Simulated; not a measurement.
# Cu: stress in a strained cell

Aim: deform Cu (zz strain of -3 %) and compute stress, forces and field gradients with LAPW, PAW and all-electron datasets made for the crystal.

Method: DFT PBE, scalar-relativistic.

### Step 1. The system as given

It takes space group Fm-3m (No. 225, cubic). The conventional cell has a = 3.615 Å, b = 3.615 Å, c = 3.615 Å, α = 90.00°, β = 90.00°, γ = 90.00°. Around Cu (site symmetry m-3m) lie 12 Cu at 2.56 Å.

Coordinates:

```cif
data_structure
_symmetry_space_group_name_H-M 'Fm-3m'
_symmetry_Int_Tables_number 225
_cell_length_a 3.6150
_cell_length_b 3.6150
_cell_length_c 3.6150
_cell_angle_alpha 90.000
_cell_angle_beta 90.000
_cell_angle_gamma 90.000
_cell_volume 47.24
loop_
_atom_site_label
_atom_site_type_symbol
_atom_site_symmetry_multiplicity
_atom_site_Wyckoff_symbol
_atom_site_fract_x
_atom_site_fract_y
_atom_site_fract_z
_atom_site_occupancy
Cu1 Cu 4 a 0.00000 0.00000 0.00000 1
```

The file gives the conventional cell by its symmetry; the runs use the cell typed in the input.

### Step 2. After the deformation

Space group Fm-3m before, I4/mmm after.

### Step 3. Full-potential LAPW

Input file input.yaml:

```yaml
crystal:
  lattice:
    - [0.0, 1.8075, 1.753275]
    - [1.8075, 0.0, 1.753275]
    - [1.8075, 1.8075, 0.0]
  atoms:
    - { symbol: Cu, position: [0.0, 0.0, 0.0] }
kpoints:
  mp_grid: { grid: [19, 19, 19] }
  band_path:
    path:
      - [0.0, 0.0, 0.0]
      - [0.0, 0.5, 0.5]
      - [0.25, 0.75, 0.5]
      - [0.0, 0.5, 0.0]
      - [0.0, 0.0, 0.0]
      - [0.5, 0.5, 0.0]
      - [0.3828515251, 0.6171484749, 0.0]
      - [-0.3828515251, 0.3828515251, 0.0]
      - [0.0, 0.0, 0.0]
    npoints: 5
scf:
  occupations: { method: fermi_dirac, width: 0.08 }
hamiltonian:
  xc: pbe
  pseudopotentials: { kind: all_electron, lapw: { basis_error: 0.00025 } }
output:
  forces: true
  stress: true
  eigenvalues: true
```

The run is started by

```console
dft run input.yaml --threads 1 --pin off --max-ram 3072MiB --backend cpu --events-out ev --progress --plain --runs-dir out
```

Output, cut to the lines that bear on the results:

```text
LAPW: plane waves up to 9.619 Å⁻¹, error target 2.5e-4 eV per atom; small_component_spin mean_spin; Cu in spheres of 1.259 Å, 19 of its electrons in bands, Dirac shells []
[...]
Pseudopotentials: kind: all_electron
Pseudopotential: Cu, LAPW, valence charge 19, Koelling and Harmon's equation, gaussian nucleus
Functional definition: PBE
[...]
Crystal: 1 atoms, lattice volume = 11.456 Å³
Basis set: ecut = 352.5389947011432 eV, 169 PW (Γ), exchange–correlation at level 2
Bands: 14, of which v1, the nominal top of the filled ones, is band 10 counted from 1 (9 counted from 0)
Symmetry: 16 space group operations
Space group: I4/mmm (ITA 139), of the structure as read, at distance tolerance 2.3e-5 Å
k-points: 550 of 6859
[...]
SCF iter   1: F=—  HF=-45035.177292 eV  |F-HF|=—  |Δ(HF+E_count)|=         —  Δρ=4.82e-2  dr2=1.23e-1  ethr=6.47e-4  ⟨swp⟩=2.7  Hψ=55014  notcnv=0
[...]
SCF iter   7: F=-45034.283845 eV  HF=-45034.283845 eV  |F-HF|=1.75e-8  |Δ(HF+E_count)|=   2.82e-9  Δρ=2.99e-6  dr2=6.79e-10  ethr=1.31e-10  ⟨swp⟩=3.0  Hψ=22954  notcnv=0
[...]
NSCF: frozen V_eff on 41 k-points
SCF converged after 7 iterations
Free energy (F): -45034.283845 eV
[...]
E sigma→0 (E₀):  -45034.280473 eV
Entropy (-TS):   -0.006745 eV (-6.745 meV/atom)
Fermi energy:    17.318659 eV
[...]
--- Forces (eV/Å), atoms counted from 1 ---
  atom   1  Cu    -0.00000000     0.00000000     0.00000000
[...]
--- Stress (GPa, compression-positive) ---
        6.179982       0.000000       0.000000
        0.000000       6.179982       0.000000
        0.000000       0.000000       7.566219
  P = ⅓ Tr σ = 6.6421 GPa (66.421 kbar)
--- Band table (eV; the first three rows and the last of 550) ---
  k-point 0: bands = ["-95.3867", "-52.6929", "-52.6929", "-52.6921", "7.6261", "14.1207", "14.1207", "14.2723", "14.9635", "15.1153", "40.1334", "42.9267", "42.9267", "43.0777"]
[...]
```

Wall time 36 s (1 thread of Intel Xeon Platinum 8488C (Sapphire Rapids), shared host); peak memory 0.74 GiB.

In short: pressure 6.64 GPa; no gap.

### Step 4. Frozen-core PAW

Input file input.yaml:

```yaml
crystal:
  lattice:
    - [0.0, 1.8075, 1.753275]
    - [1.8075, 0.0, 1.753275]
    - [1.8075, 1.8075, 0.0]
  atoms:
    - { symbol: Cu, position: [0.0, 0.0, 0.0] }
kpoints:
  mp_grid: { grid: [19, 19, 19] }
scf:
  occupations: { method: fermi_dirac, width: 0.08 }
hamiltonian:
  xc: pbe
  pseudopotentials: { kind: paw }
output:
  forces: true
  stress: true
  eigenvalues: true
  efg: { contact_densities: true }
```

The run is started by

```console
dft run input.yaml --threads 1 --pin off --max-ram 3072MiB --backend cpu --events-out ev --progress --plain --runs-dir out
```

Output, cut to the lines that bear on the results:

```text
[...]
Pseudopotentials: kind: paw
Pseudopotential: Cu, paw, valence charge 19, recommended cutoff 420 eV (normal)
[... 1 set-up line as earlier in the session ...]
[...]
Crystal: 1 atoms, lattice volume = 11.456 Å³
Basis set: ecut = 420 eV, 225 PW (Γ), exchange–correlation on 36×36×36 points (8 copies of the dense FFT grid, shifted against one another)
Bands: 14, of which v1, the nominal top of the filled ones, is band 10 counted from 1 (9 counted from 0)
[... 2 set-up lines as earlier in the session ...]
k-points: 550 of 6859
[...]
SCF iter   1: F=—  HF=-6625.165427 eV  |F-HF|=—  |Δ(HF+E_count)|=         —  Δρ=7.77e-4  dr2=1.78e-5  ethr=1.77e-3  ⟨swp⟩=5.5  Hψ=38681  notcnv=0
[...]
SCF iter   6: F=-6625.165562 eV  HF=-6625.165562 eV  |F-HF|=0.00e0  |Δ(HF+E_count)|=  1.17e-10  Δρ=1.45e-7  dr2=6.73e-13  ethr=1.25e-12  ⟨swp⟩=1.5  Hψ=24127  notcnv=0
[...]
SCF converged after 6 iterations
Free energy (F): -6625.165562 eV
[...]
E sigma→0 (E₀):  -6625.162192 eV
Entropy (-TS):   -0.006740 eV (-6.740 meV/atom)
Fermi energy:    17.484693 eV
[...]
--- Forces (eV/Å), atoms counted from 1 ---
  atom   1  Cu    -0.00000000     0.00000000     0.00000000
[...]
--- Stress (GPa, compression-positive) ---
        6.210637       0.000000       0.000000
        0.000000       6.210637       0.000000
        0.000000      -0.000000       7.591261
  P = ⅓ Tr σ = 6.6708 GPa (66.708 kbar)
--- PAW observables at the nuclei: V_zz in 10²¹ V/m², potentials from the cell's mean, atoms counted from 1 ---
  atom   1  Cu V_zz =    +0.028963   η = 0.0000   by run symmetry: allowed
            electrostatic potential = -3762.435469 V   contact ρ = 147563.083105 e/Å³
--- Band table (eV; the first three rows and the last of 550) ---
  k-point 0: bands = ["-95.2234", "-52.5273", "-52.5273", "-52.5267", "7.7877", "14.2840", "14.2840", "14.4357", "15.1273", "15.2792", "40.3060", "42.9876", "42.9876", "43.1244"]
[...]
```

Wall time 4.8 s (1 thread of Intel Xeon Platinum 8488C (Sapphire Rapids), shared host); peak memory 0.44 GiB.

Result: pressure 6.67 GPa; no gap; Vzz Cu 0.03 (η = 0.00) (10²¹ V/m²).

### Step 5. All-electron PAW on datasets made for the crystal

input.yaml: that of step 4 with these lines changed.

```diff
@@ -13,3 +13,3 @@
   xc: pbe
-  pseudopotentials: { kind: paw }
+  pseudopotentials: { kind: all_electron, datasets: crystal }
 output:
```

The run is started by

```console
dft run input.yaml --threads 1 --pin off --max-ram 3072MiB --backend cpu --events-out ev --progress --plain --runs-dir out
```

Output, cut to the lines that bear on the results:

```text
[...]
[... 1 set-up line as earlier in the session ...]
Pseudopotential: Cu, paw, valence charge 19, recommended cutoff 320 eV (normal), Koelling and Harmon's equation, gaussian nucleus
[... 1 set-up line as earlier in the session ...]
[...]
Crystal: 1 atoms, lattice volume = 11.456 Å³
Basis set: ecut = 320 eV, 161 PW (Γ), exchange–correlation on 30×30×30 points (8 copies of the dense FFT grid, shifted against one another)
Bands: 10, of which v1, the nominal top of the filled ones, is band 6 counted from 1 (5 counted from 0)
[... 2 set-up lines as earlier in the session ...]
k-points: 550 of 6859
[...]
SCF iter   1: F=—  HF=-45035.145112 eV  |F-HF|=—  |Δ(HF+E_count)|=         —  Δρ=1.94e-1  dr2=3.30e0  ethr=2.98e-2  ⟨swp⟩=2.0  Hψ=31834  notcnv=0
[...]
Fermi energy:    17.318749 eV
[...]
  The terms above E_closure are by the made datasets' own strengths, without shells solved beside the bands.
--- Forces (eV/Å), atoms counted from 1 ---
  atom   1  Cu    -0.00000000     0.00000000     0.00000000
[...]
--- Stress (GPa, compression-positive) ---
        6.180256       0.000000       0.000000
        0.000000       6.180256       0.000000
        0.000000       0.000000       7.567249
  P = ⅓ Tr σ = 6.6426 GPa (66.426 kbar)
  It holds what live shells' own plane waves past their cutoff add
--- PAW observables at the nuclei: V_zz in 10²¹ V/m², potentials from the cell's mean, atoms counted from 1 ---
  atom   1  Cu V_zz =    +0.028366   η = 0.0000   by run symmetry: allowed
            electrostatic potential = -3762.312321 V   contact ρ = 147634.826805 e/Å³
--- Band table (eV; the first three rows and the last of 550) ---
  k-point 0: bands = ["7.6261", "14.1209", "14.1209", "14.2725", "14.9635", "15.1154", "40.1334", "42.9266"]
[...]
```

Wall time 18 s (1 thread of Intel Xeon Platinum 8488C (Sapphire Rapids), shared host); peak memory 0.61 GiB.

Read from it: pressure 6.64 GPa; no gap; Vzz Cu 0.03 (η = 0.00) (10²¹ V/m²).

### Step 6. Stress and forces compared

Stress (GPa, compression positive):

```csv
method,xx,yy,zz,yz,xz,xy
LAPW,6.18,6.18,7.57,0.00,0.00,0.00
PAW,6.21,6.21,7.59,0.00,0.00,0.00
crystal datasets,6.18,6.18,7.57,0.00,0.00,0.00
```

| method | pressure (GPa) | Vzz Cu (10²¹ V/m²) | SCF cycles, all passes |
| --- | --- | --- | --- |
| LAPW | 6.64 | – | 7 |
| PAW | 6.67 | 0.03 | 6 |
| crystal datasets | 6.64 | 0.03 | 9 |

### Step 7. Summary of results

```
                                 quantity                                           value
                                 pressure  LAPW 6.64, PAW 6.67, crystal datasets 6.64 GPa
largest shear or deviatoric stress (LAPW)                                        0.92 GPa
```

The largest part of the stress beyond the pressure is 0.92 GPa in size, in the zz component. No run of the undeformed cell stands beside it, so the pressure holds what the given cell had before the change. PAW: stress within 0.03 GPa of LAPW. Crystal datasets: stress within 0.01 GPa of LAPW.
